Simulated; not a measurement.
# SiO2: interstitial F, part 2 of 4

Aim: put interstitial F into a supercell of SiO2 (I-42d host), relax it, and see where its spin, its levels and any extra charge sit.

DFT PBE, scalar-relativistic, plane waves, PAW. The steps go on from the part before.

## (3) Relaxing the defect cell

Atoms within 3.2 Å of the site are nudged at random by about 0.03 Å, and the nearest get small starting moments, so that symmetry and spin can break.

input.yaml, as its differences from that of step 2:

```diff
@@ -11,7 +11,7 @@
     - { symbol: Si, position: [0.0, 0.5, 0.5] }
-    - { symbol: Si, position: [0.0, 0.5, 0.0] }
-    - { symbol: Si, position: [0.5, 0.5, 0.0] }
+    - { symbol: Si, position: [-0.0004237247, 0.4996138483, -0.0022240304] }
+    - { symbol: Si, position: [0.5013885073, 0.5062413261, 0.0018012715] }
     - { symbol: Si, position: [0.5, 0.5, 0.5] }
     - { symbol: Si, position: [0.125, 0.375, 0.25] }
-    - { symbol: Si, position: [0.125, 0.375, 0.75] }
+    - { symbol: Si, position: [0.1228122718, 0.3784558431, 0.7584857006], spin: 0.5 }
     - { symbol: Si, position: [0.625, 0.375, 0.75] }
@@ -23,6 +23,6 @@
     - { symbol: O, position: [0.3125, 0.49919, 0.375] }
-    - { symbol: O, position: [0.3125, 0.49919, 0.875] }
+    - { symbol: O, position: [0.313201723, 0.5039091291, 0.8797204919], spin: 0.5 }
     - { symbol: O, position: [0.8125, 0.49919, 0.875] }
     - { symbol: O, position: [0.8125, 0.49919, 0.375] }
-    - { symbol: O, position: [0.3125, 0.99919, 0.875] }
+    - { symbol: O, position: [0.31254875, 1.0012339848, 0.8770567794] }
     - { symbol: O, position: [0.3125, 0.99919, 0.375] }
@@ -31,3 +31,3 @@
     - { symbol: O, position: [0.12419, 0.1875, 0.125] }
-    - { symbol: O, position: [0.12419, 0.1875, 0.625] }
+    - { symbol: O, position: [0.1299018276, 0.1823111109, 0.6250077222] }
     - { symbol: O, position: [0.62419, 0.1875, 0.625] }
@@ -39,3 +39,3 @@
     - { symbol: O, position: [0.0625, 0.37581, 0.375] }
-    - { symbol: O, position: [0.0625, 0.37581, 0.875] }
+    - { symbol: O, position: [0.065176923, 0.3807802808, 0.8758799861], spin: 0.5 }
     - { symbol: O, position: [0.5625, 0.37581, 0.875] }
@@ -49,3 +49,3 @@
     - { symbol: O, position: [0.50081, 0.4375, 0.625] }
-    - { symbol: O, position: [0.50081, 0.4375, 0.125] }
+    - { symbol: O, position: [0.5017600053, 0.4425443923, 0.1290362281] }
     - { symbol: O, position: [0.00081, 0.9375, 0.625] }
@@ -54,2 +54,5 @@
     - { symbol: O, position: [0.50081, 0.9375, 0.625] }
+    - { symbol: F, position: [0.2477994427, 0.3329899182, 0.9160487439], spin: 0.5 }
+magnetization:
+  spin_polarized: true
 basis:
@@ -67,5 +70,10 @@
   stress: false
-  eigenvalues: true
+  eigenvalues: false
   bader: false
-  write_density: true
+  write_density: false
   volumetric_format: npy
+  populations: true
+relax:
+  adjacent_minimum: "off"
+  max_steps: 30
+  f_tol: 0.05
```

Started as:

```console
dft run input.yaml --threads 4 --pin off --max-ram 10240MiB --backend cpu --events-out ev --progress --plain --runs-dir out
```

The program printed:

```text
settings of this run that can trade accuracy for cost: output.eigenvalues: false. Do not mix this run's numbers with those of runs without the same settings; the input reference describes each key
Warning: RAYON_NUM_THREADS=4 ignored (pool sized by the plan → 4); use --threads N
Engine: dft, x86_64-unknown-linux-gnu
Pseudopotentials: kind: paw
Pseudopotential: Si, paw, valence charge 4, recommended cutoff 420 eV (normal), Si.paw
Pseudopotential: O, paw, valence charge 6, recommended cutoff 420 eV (normal), O.paw
Pseudopotential: F, paw, valence charge 7, recommended cutoff 420 eV (normal), F.paw
Functional definition: PBE
  parameter kappa = 0.804
  parameter beta = 0.06672455060314922
  exchange = pbe_x(kappa = kappa, mu = beta*pi^2/3)
  correlation = pbe_c(beta = beta)
Crystal: 49 atoms, lattice volume = 675.251 Å³
Basis set: ecut = 420 eV, 13185 PW (Γ), exchange–correlation on 128×128×144 points (8 copies of the dense FFT grid, shifted against one another)
Bands: 182, of which v1, the nominal top of the filled ones, is band 132 counted from 1 (131 counted from 0)
Symmetry: 1 space group operations
Space group: P1 (ITA 1), of the structure as read, at distance tolerance 8.8e-5 Å
Magnetic group: BNS 1.1 (UNI 1), of the structure as read, at distance tolerance 8.8e-5 Å
k-points: 8
Non-local potential: Si, projectors of the file, l = 0: 2, l = 1: 2, l = 2: 2
Non-local potential: O, projectors of the file, l = 0: 2, l = 1: 2, l = 2: 1
Non-local potential: F, projectors of the file, l = 0: 2, l = 1: 2, l = 2: 1
PAW form: soft (Blöchl's): semilocal exchange-correlation on the pseudo side does not see the compensation charge
PAW one-centre angular grid: Si, 110 points (default); XC on 64 Gauss nodes
PAW one-centre angular grid: O, 110 points (default); XC on 64 Gauss nodes
PAW one-centre angular grid: F, 110 points (default); XC on 64 Gauss nodes
Initial density: superposition of atomic densities (chi_scale 0.1, normalization cell, long waves kept (reshape's long-wave potential 0.45 eV rms))
Starting moments: Σ|m| = 2 μB on 4 of 49 sites
Initial wavefunctions: pseudopotential atomic-orbital guess
Functional: x = pbe(κ = 0.804, μ = 0.2195149727645171), c = pbe(β = 0.06672455060314922)
SCF iter   1: F=—  HF=-29218.354105 eV  |F-HF|=—  |Δ(HF+E_count)|=         —  Δρ=7.08e-2 (↑6.38e-2 ↓7.08e-2)  dr2=1.11e2  dr2_m=9.34e-1  M=1.000 μB ∫|m|=1.139 μB  β_m=0.30  ethr=3.10e-3  ⟨swp⟩=6.0  Hψ=12991  notcnv=0  defer=190
preconditioner: auto → Resta (q_TF=auto, 2.332 Å⁻¹)  ε∞=3.0  [insulator: Δε(μ)=0.628 eV  Ē_g=14.152 eV  σ=0.050 eV  W_gap=1.00  n_scr=144 (ndim 8)  ℏωp=20.2 eV  f_vac=0.102  D(μ)=0.00/eV (n_scr^D=0)  ε∞_Penn≈3.0]
spin=Collinear: Resta preconditioning applied to the charge; magnetization (m = ρ↑ − ρ↓) channel mixes plain (no charge-response kernel on spin).
SCF iter   2: F=—  HF=-29191.752134 eV  |F-HF|=—  |Δ(HF+E_count)|=    2.66e1  Δρ=3.20e-2 (↑2.89e-2 ↓3.20e-2)  dr2=2.33e1  dr2_m=4.01e-1  M=1.000 μB ∫|m|=1.168 μB  β_m=0.30  ethr=3.10e-3  ⟨swp⟩=3.5  Hψ=5748  notcnv=0  defer=690
SCF iter   3: F=—  HF=-29186.516293 eV  |F-HF|=—  |Δ(HF+E_count)|=    5.24e0  Δρ=1.69e-2 (↑1.66e-2 ↓1.69e-2)  dr2=3.45e0  dr2_m=1.48e-1  M=1.000 μB ∫|m|=1.092 μB  β_m=0.30  ethr=3.10e-3  ⟨swp⟩=2.9  Hψ=5371  notcnv=0  defer=688
SCF iter   4: F=—  HF=-29186.229829 eV  |F-HF|=—  |Δ(HF+E_count)|=   2.86e-1  Δρ=5.84e-3 (↑5.21e-3 ↓5.84e-3)  dr2=3.62e-1  dr2_m=8.22e-2  M=1.000 μB ∫|m|=1.084 μB  β_m=0.30  ethr=1.31e-3  ⟨swp⟩=2.8  Hψ=5613  notcnv=0  defer=688
SCF iter   5: F=—  HF=-29186.289762 eV  |F-HF|=—  |Δ(HF+E_count)|=   5.99e-2  Δρ=3.27e-3 (↑3.27e-3 ↓2.70e-3)  dr2=4.89e-2  dr2_m=3.84e-2  M=1.000 μB ∫|m|=1.077 μB  β_m=0.30  ethr=1.38e-4  ⟨swp⟩=3.1  Hψ=4215  notcnv=0  defer=688
SCF iter   6: F=—  HF=-29186.314918 eV  |F-HF|=—  |Δ(HF+E_count)|=   2.52e-2  Δρ=2.26e-3 (↑2.26e-3 ↓2.00e-3)  dr2=2.07e-2  dr2_m=2.17e-2  M=1.000 μB ∫|m|=1.076 μB  β_m=0.30  ethr=1.86e-5  ⟨swp⟩=1.6  Hψ=4424  notcnv=0  defer=688
SCF iter   7: F=—  HF=-29186.340236 eV  |F-HF|=—  |Δ(HF+E_count)|=   2.53e-2  Δρ=1.43e-3 (↑1.39e-3 ↓1.43e-3)  dr2=1.55e-3  dr2_m=1.18e-2  M=1.000 μB ∫|m|=1.074 μB  β_m=0.30  ethr=7.85e-6  ⟨swp⟩=2.0  Hψ=4448  notcnv=0  defer=688
Mixer restart at iter 7: flushing history
spin-set hold released at iteration 7 (site moments contracting): the magnetisation degrees of freedom join the quasi-Newton model from the next iteration; the mixer history was flushed
SCF iter   8: F=—  HF=-29186.344016 eV  |F-HF|=—  |Δ(HF+E_count)|=   3.78e-3  Δρ=1.12e-3 (↑1.01e-3 ↓1.12e-3)  dr2=7.95e-4  dr2_m=6.74e-3  M=1.000 μB ∫|m|=1.074 μB  β_m=0.65  ethr=5.88e-7  ⟨swp⟩=2.0  Hψ=4328  notcnv=0  defer=688
SCF iter   9: F=—  HF=-29186.349393 eV  |F-HF|=—  |Δ(HF+E_count)|=   5.38e-3  Δρ=3.49e-4 (↑2.88e-4 ↓3.49e-4)  dr2=1.71e-3  dr2_m=9.65e-5  M=1.000 μB ∫|m|=1.077 μB  β_m=0.54  ethr=3.02e-7  ⟨swp⟩=3.0  Hψ=5882  notcnv=0  defer=688
SCF iter  10: F=—  HF=-29186.349102 eV  |F-HF|=—  |Δ(HF+E_count)|=   2.91e-4  Δρ=8.20e-5 (↑5.58e-5 ↓8.20e-5)  dr2=3.65e-5  dr2_m=2.24e-5  M=1.000 μB ∫|m|=1.077 μB  β_m=0.75  ethr=3.02e-7  ⟨swp⟩=3.0  Hψ=4346  notcnv=0  defer=688
SCF iter  11: F=-29186.349121 eV  HF=-29186.349130 eV  |F-HF|=8.13e-6  |Δ(HF+E_count)|=   2.77e-5  Δρ=3.42e-5 (↑2.49e-5 ↓3.42e-5)  dr2=1.43e-5  dr2_m=1.28e-6  M=1.000 μB ∫|m|=1.078 μB  ethr=1.39e-8  ⟨swp⟩=4.0  Hψ=8475  notcnv=0
SCF 1 converged in 11 iterations: F = -29186.349121 eV  dr2 = 1.43e-5
relax step   1: F+E_penalty+E_count = -29186.34912146 eV  Δ(F+E_penalty+E_count) = +0.000e0 eV  max|allowed force component| = 9.175e0 eV/Å  Δτ_max = 0.0000 Å  (11 SCF iters, dr2 threshold 6.25e-5 eV, accepted)
[... 15 lines left out ...]
relax step   2: F+E_penalty+E_count = -29188.30480776 eV  Δ(F+E_penalty+E_count) = -1.956e0 eV  max|allowed force component| = 4.939e0 eV/Å  Δτ_max = 0.1905 Å  (7 SCF iters, dr2 threshold 1.00e-4 eV, accepted)
[... 35 lines left out ...]
relax step   5: F+E_penalty+E_count = -29189.78787001 eV  Δ(F+E_penalty+E_count) = -2.033e-2 eV  max|allowed force component| = 9.676e-1 eV/Å  Δτ_max = 0.2000 Å  (9 SCF iters, dr2 threshold 2.53e-5 eV, accepted)
[... 61 lines left out ...]
relax step  10: F+E_penalty+E_count = -29189.88865395 eV  Δ(F+E_penalty+E_count) = -6.241e-3 eV  max|allowed force component| = 1.521e-1 eV/Å  Δτ_max = 0.0283 Å  (6 SCF iters, dr2 threshold 1.53e-5 eV, accepted)
[... 67 lines left out ...]
relax step  15: F+E_penalty+E_count = -29189.99489351 eV  Δ(F+E_penalty+E_count) = -8.710e-3 eV  max|allowed force component| = 2.002e-1 eV/Å  Δτ_max = 0.0603 Å  (7 SCF iters, dr2 threshold 5.52e-5 eV, accepted)
[... 49 lines left out ...]
relax step  19: F+E_penalty+E_count = -29190.00031522 eV  Δ(F+E_penalty+E_count) = -1.343e-3 eV  max|allowed force component| = 2.378e-2 eV/Å  Δτ_max = 0.0122 Å  (9 SCF iters, accepted)
SCF converged after 9 iterations
Magnetization: 1.0000 μB (132.0000 up, 131.0000 down)
Absolute magnetization: 1.0914 μB (∫|ρ↑−ρ↓|, with the PAW one-centre terms)
Spin contamination: 0.0019 ħ² per cell (⟨S²⟩ above its minimum at these occupations)
Per-site moments (μB) at R_I (Å): [(1.1765143068917414e-5, 0.6697393343465082), (-0.00025299358214193917, 0.6687073896616798), (2.386773498867294e-7, 0.6705223866616401), (7.407271494770246e-6, 0.6675065467927104), (-0.0012092061231230937, 0.6665558934735732), (-0.0002919970814555568, 0.6689989505956927), (-8.5729646751433e-5, 0.6684688489986695), (-2.873150855499261e-6, 0.6700010089221425), (0.00021810541246814445, 0.6686141001114644), (-0.003321038981899428, 0.6798462714369862), (-3.403178327236181e-5, 0.6700646216050031), (-0.00013779297121735472, 0.6660838673044195), (-4.4240152789483285e-5, 0.6668163823943957), (-1.7065983465994355e-5, 0.6682184395557543), (6.971368725507265e-5, 0.6693330085016396), (8.325680430280957e-7, 0.6702635169891686), (0.0006093452602571239, 0.670349936166842), (0.0013500846238972484, 0.6698029351057583), (0.008719589587525185, 0.6689989505956927), (0.025482391011181174, 0.6682722717507817), (0.001985944890485787, 0.6668163823943957), (9.753773224832374e-5, 0.6682184395557543), (0.002312991287812903, 0.6687363737776846), (0.000101928522666268, 0.6705553830728775), (0.0031933825772005654, 0.6686141001114644), (0.14818603042539338, 0.6772799314563737), (3.700713361056564e-5, 0.6706587900502823), (0.00038159089097347546, 0.6694543095449615), (0.005408125194071224, 0.6701388767677567), (0.0015409810442802878, 0.6695840719241282), (0.00044543168111609493, 0.6693330085016396), (7.964702511952943e-5, 0.6700010089221425), (0.0286734779692339, 0.6665558934735732), (0.16132434365761003, 0.6715964147377717), (0.0014991749701021323, 0.6700646216050031), (0.002356571602921826, 0.6719264485154618), (0.00022105013395480914, 0.6697393343465082), (0.0014572386538321798, 0.6687073896616798), (0.00017937924126656106, 0.6706659739703411), (0.00033621669390701564, 0.670285302667165), (0.020713341574346192, 0.6694497461155147), (0.29719589774586347, 0.6742360450464135), (0.00028094605685349816, 0.6740345229616963), (0.005276307105461486, 0.6660838673044195), (0.013156262495239424, 0.669497687645767), (0.0007630368286306889, 0.6702104953666292), (0.00014513593937768554, 0.6695308145879918), (0.00012419750635217977, 0.6724459977014845), (0.06242526676352824, 0.6925228583841702)]
Free energy (F): -29190.000315 eV
Harris-Foulkes:  -29190.000315 eV  (|F-HF|=8.34e-9)
Internal energy: -29190.000315 eV  (E = F + TS)
E sigma→0 (E₀):  -29190.000315 eV
Fermi energy:    1.776401 eV
--- Per-component energies (eV) ---
  E_band       = -1378.778144
  E_kinetic    = 6635.186267
  E_local      = -18038.812845  (includes V_loc(G=0)·N_el)
  E_nonlocal   = 1994.322278
  E_hartree    = 6605.268481
  E_xc         = -3346.446680
  E_vxc        = -3893.614354  (∫ρ·V_xc dr)
  E_paw        = -13495.874677  (= ΣΔE_a)
  E_vpaw       = -1286.480265  (= ΣTr[D̂ρ^β])
  E_aug_tail   = 0.084536  (compensation charges beyond the density's cutoff)
  E_ewald      = -9543.727675
  E_smearing   = -0.000000  (= −TS)
  E_closure    = -0.000000  (closes the sum)
  Σ components = -29190.000315   (vs F -29190.000315, Δ=0.00e0)
--- Forces (eV/Å), atoms counted from 1 ---
  atom   1  Si    -0.00481983    -0.00631808     0.00474328
  atom   2  Si     0.00012515     0.01280851     0.00868769
  atom   3  Si     0.00613923    -0.00292171     0.00344451
  atom   4  Si    -0.00140599     0.00316131    -0.00730813
  atom   5  Si     0.00033044    -0.01188570     0.01868941
  atom   6  Si     0.02275293    -0.00670425    -0.01597031
  atom   7  Si    -0.01837126    -0.00265222    -0.01187053
  atom   8  Si    -0.00444191     0.01146207    -0.00792699
  atom   9  Si     0.00860355    -0.00411403     0.00474362
  atom  10  Si    -0.01038557     0.02378097     0.00038781
  atom  11  Si     0.00698660    -0.00768196     0.00541374
  atom  12  Si    -0.01647619     0.01624351    -0.01375867
  atom  13  Si     0.00119243     0.00566134     0.01322932
  atom  14  Si    -0.00736816    -0.00264411    -0.01283522
  atom  15  Si     0.00709818    -0.00375910     0.00567776
  atom  16  Si     0.00444005     0.00517579     0.00049413
  atom  17  O      0.00177101    -0.00536385     0.00363828
  atom  18  O      0.01447695     0.00329824     0.00840416
  atom  19  O     -0.01484470     0.00467712    -0.00880582
  atom  20  O      0.00479140     0.00664606     0.01183957
  atom  21  O     -0.00323723    -0.00143663     0.00090282
  atom  22  O      0.00406269     0.00013085     0.00348506
  atom  23  O     -0.01780765     0.00176522    -0.01056038
  atom  24  O     -0.00154254    -0.00082351    -0.00119708
  atom  25  O      0.00238439     0.00192538    -0.00019430
  atom  26  O      0.00537479    -0.00324859    -0.02347531
  atom  27  O     -0.00303541    -0.00121790    -0.00264300
  atom  28  O      0.00500885    -0.00207105     0.00120880
  atom  29  O      0.00497142    -0.00655605    -0.00510511
  atom  30  O     -0.00210649     0.01323696     0.01094084
  atom  31  O      0.00179482     0.01003148     0.00646104
  atom  32  O      0.00107372    -0.00283344    -0.00283840
  atom  33  O      0.00365286    -0.00564484    -0.00363905
  atom  34  O     -0.00997696     0.00252243     0.01391983
  atom  35  O     -0.00063715     0.00117725     0.00170724
  atom  36  O      0.00732774    -0.00102825    -0.00722797
  atom  37  O      0.00113272    -0.00291900     0.00059711
  atom  38  O      0.01790506     0.00104036    -0.01292018
  atom  39  O     -0.00349125     0.00303424     0.00231799
  atom  40  O     -0.00384275    -0.00041073     0.00265924
  atom  41  O     -0.00577083     0.00664094    -0.00447960
  atom  42  O      0.00050705    -0.01087278    -0.00583141
  atom  43  O     -0.00630751     0.00178155    -0.00023730
  atom  44  O     -0.00176693    -0.01791378     0.00783816
  atom  45  O     -0.00331441    -0.00201165     0.00164757
  atom  46  O      0.00613209    -0.00272955     0.00127726
  atom  47  O     -0.00026959    -0.00344550     0.00216042
  atom  48  O      0.00213939     0.00311103    -0.00249107
  atom  49  F     -0.00097207    -0.02005719     0.01477329
  max |Σ_I F_I| component: 4.72e-5 eV/Å
--- Relaxed structure (19 steps of the walk, 17 accepted, 0 SCFs on fresh bases) ---
  F+E_penalty+E_count = -29190.00031522 eV   max|allowed force component| = 2.378e-2 eV/Å
  atoms:
    - { symbol: Si, position: [0.004628737472465986, 0.00320400856407849, -0.008155932224460172] }
    - { symbol: Si, position: [0.008298017591391094, -0.017248199921281238, 0.4890449161304584] }
    - { symbol: Si, position: [0.5001826406304035, 0.007239034343412526, 0.5060496385244386] }
    - { symbol: Si, position: [0.5120471328035309, 0.013207590163194538, 0.011122832425789184] }
    - { symbol: Si, position: [0.01481491923242037, 0.48513360916493237, 0.5049574547242764] }
    - { symbol: Si, position: [-0.026251695772180228, 0.5072581641182505, -0.02493430802541362] }
    - { symbol: Si, position: [0.5050661045687245, 0.5172284881281739, 0.023479754013186967] }
    - { symbol: Si, position: [0.48648141235052345, 0.5025830949459194, 0.5019121992377545] }
    - { symbol: Si, position: [0.11835356407639866, 0.37715975526501166, 0.23041205050390795] }
    - { symbol: Si, position: [0.14762722575808032, 0.3445942417442591, 0.7764318265801966] }
    - { symbol: Si, position: [0.6039582737869092, 0.3854105143882719, 0.754627614229337] }
    - { symbol: Si, position: [0.6334706262513639, 0.38856686268373386, 0.2769712325777684] }
    - { symbol: Si, position: [0.1370866461656507, 0.8619270533852201, 0.7475109733215437] }
    - { symbol: Si, position: [0.12229130951916986, 0.8719249885510951, 0.23394059509571585] }
    - { symbol: Si, position: [0.6344323387942845, 0.8904460608345383, 0.26208833023672334] }
    - { symbol: Si, position: [0.6296683837523558, 0.8803742409792985, 0.7535999721844954] }
    - { symbol: O, position: [0.30400832295307734, 0.5081760324795286, 0.3704388686545376] }
    - { symbol: O, position: [0.3119752391843573, 0.5076100835644802, 0.9029891446229912] }
    - { symbol: O, position: [0.7861842553207284, 0.5229296224331408, 0.8813808179474348] }
    - { symbol: O, position: [0.8268021819343613, 0.5019034918889432, 0.42569936722639307] }
    - { symbol: O, position: [0.3218406117315913, 0.9888900752174726, 0.868069070989471] }
    - { symbol: O, position: [0.31140455392694344, 0.9939101008915224, 0.36792274929914864] }
    - { symbol: O, position: [0.8264734400269992, 1.0055814610633709, 0.38550710838738905] }
    - { symbol: O, position: [0.8173931617172523, 0.9979833999885006, 0.8591009596477447] }
    - { symbol: O, position: [0.1272989868072767, 0.19150876859347896, 0.11451776963806591] }
    - { symbol: O, position: [0.1454034055967375, 0.16656600927962334, 0.616828527068659] }
    - { symbol: O, position: [0.6129278831105636, 0.20071900318756547, 0.6340501019734456] }
    - { symbol: O, position: [0.6241332028326363, 0.20595676170207478, 0.13181423109349305] }
    - { symbol: O, position: [0.14401727626567537, 0.6715141643800233, 0.6403089084197539] }
    - { symbol: O, position: [0.1134705377313168, 0.6852475092398672, 0.09531122409985908] }
    - { symbol: O, position: [0.6250802592319326, 0.7028194707287426, 0.1265856729131928] }
    - { symbol: O, position: [0.6174750473172137, 0.6872293472383417, 0.6290815613552265] }
    - { symbol: O, position: [0.04042947912349354, 0.3721333318176093, 0.34206729480367826] }
    - { symbol: O, position: [-0.009255187997153358, 0.3785516653956536, 0.8084050175713168] }
    - { symbol: O, position: [0.5518345731883587, 0.38204805957559396, 0.8856652446928254] }
    - { symbol: O, position: [0.5517317068687999, 0.3733235403036824, 0.38184882437039924] }
    - { symbol: O, position: [0.07118615501213466, 0.8744380702204642, 0.874126702465668] }
    - { symbol: O, position: [0.05385893998306872, 0.8547607086285204, 0.3480213245204992] }
    - { symbol: O, position: [0.5762720955100732, 0.8925103885268603, 0.39115384055122493] }
    - { symbol: O, position: [0.5891818214967172, 0.8958400787638099, 0.8991368443488987] }
    - { symbol: O, position: [-0.004416889674484559, 0.43465696494478645, 0.0988510007894077] }
    - { symbol: O, position: [0.03724476480300937, 0.3836412444067624, 0.6039599090357852] }
    - { symbol: O, position: [0.47323121005616375, 0.4407321395261701, 0.6232355687179294] }
    - { symbol: O, position: [0.5375722476670067, 0.48201569022125823, 0.17691637226741994] }
    - { symbol: O, position: [0.010413397204218855, 0.9094662145554968, 0.6065032297823981] }
    - { symbol: O, position: [0.0029837994343405727, 0.9480180014940184, 0.12185611442883397] }
    - { symbol: O, position: [0.5138841346420544, 0.9612000538051994, 0.14440372685059485] }
    - { symbol: O, position: [0.49913557914681395, 0.940616722278818, 0.6282760761448926] }
    - { symbol: F, position: [0.213333896865226, 0.2723821499205059, 0.9127205690856998] }
--- Löwdin populations: 49 sites ---
  site symbol       q [e]    m [muB]
     0     Si      2.2017    -0.0000
     1     Si      2.2098    -0.0034
     2     Si      2.1997    -0.0000
     3     Si      2.1986    -0.0001
     4     Si      2.2012    -0.0091
     5     Si      2.2056    -0.0055
     6     Si      2.2105    -0.0005
     7     Si      2.2074    -0.0001
     8     Si      2.1971    -0.0007
     9     Si      2.2092    -0.0165
    10     Si      2.2077    -0.0003
    11     Si      2.1957    -0.0009
    12     Si      2.1972    -0.0004
    13     Si      2.2048    -0.0001
    14     Si      2.2022    -0.0002
    15     Si      2.2023    -0.0000
    16      O      6.7826     0.0009
    17      O      6.7820     0.0022
    18      O      6.7791     0.0114
    19      O      6.7769     0.0336
    20      O      6.7804     0.0026
    21      O      6.7858     0.0001
    22      O      6.7830     0.0031
    23      O      6.7870     0.0001
    24      O      6.7793     0.0042
    25      O      6.6894     0.1955
    26      O      6.7844     0.0001
    27      O      6.7860     0.0005
    28      O      6.7825     0.0075
    29      O      6.7793     0.0023
    30      O      6.7865     0.0006
    31      O      6.7861     0.0001
    32      O      6.7736     0.0371
    33      O      6.6856     0.2124
    34      O      6.7833     0.0020
    35      O      6.7839     0.0031
    36      O      6.7869     0.0004
    37      O      6.7854     0.0022
    38      O      6.7867     0.0003
    39      O      6.7861     0.0005
    40      O      6.7758     0.0273
    41      O      6.6127     0.3971
    42      O      6.7827     0.0004
    43      O      6.7816     0.0071
    44      O      6.7781     0.0175
    45      O      6.7854     0.0010
    46      O      6.7865     0.0002
    47      O      6.7863     0.0002
    48      F      7.4671     0.0703
  spilling = 0.013656 (of n_electrons = 263.000000)
settings of this run that can trade accuracy for cost: output.eigenvalues: false. Do not mix this run's numbers with those of runs without the same settings; the input reference describes each key
```

Run time: 3 min. Hardware: 4 threads of AMD EPYC 9R45 (Zen 5), shared host; peak memory 3.5 GiB.

```csv
step,energy from step 1 (eV),largest force component (eV/Å)
1,0.000,9.175
2,-1.956,4.939
3,-3.084,1.608
4,-3.418,0.506
5,-3.439,0.968
6,-3.500,0.223
7,-3.489,0.812
8,-3.526,0.113
9,-3.533,0.245
10,-3.540,0.152
11,-3.564,0.406
12,-3.580,0.635
13,-3.603,0.322
14,-3.637,0.463
15,-3.646,0.200
16,-3.647,0.165
17,-3.650,0.114
18,-3.649,0.127
19,-3.651,0.024
```

[end of part 2 of 4]
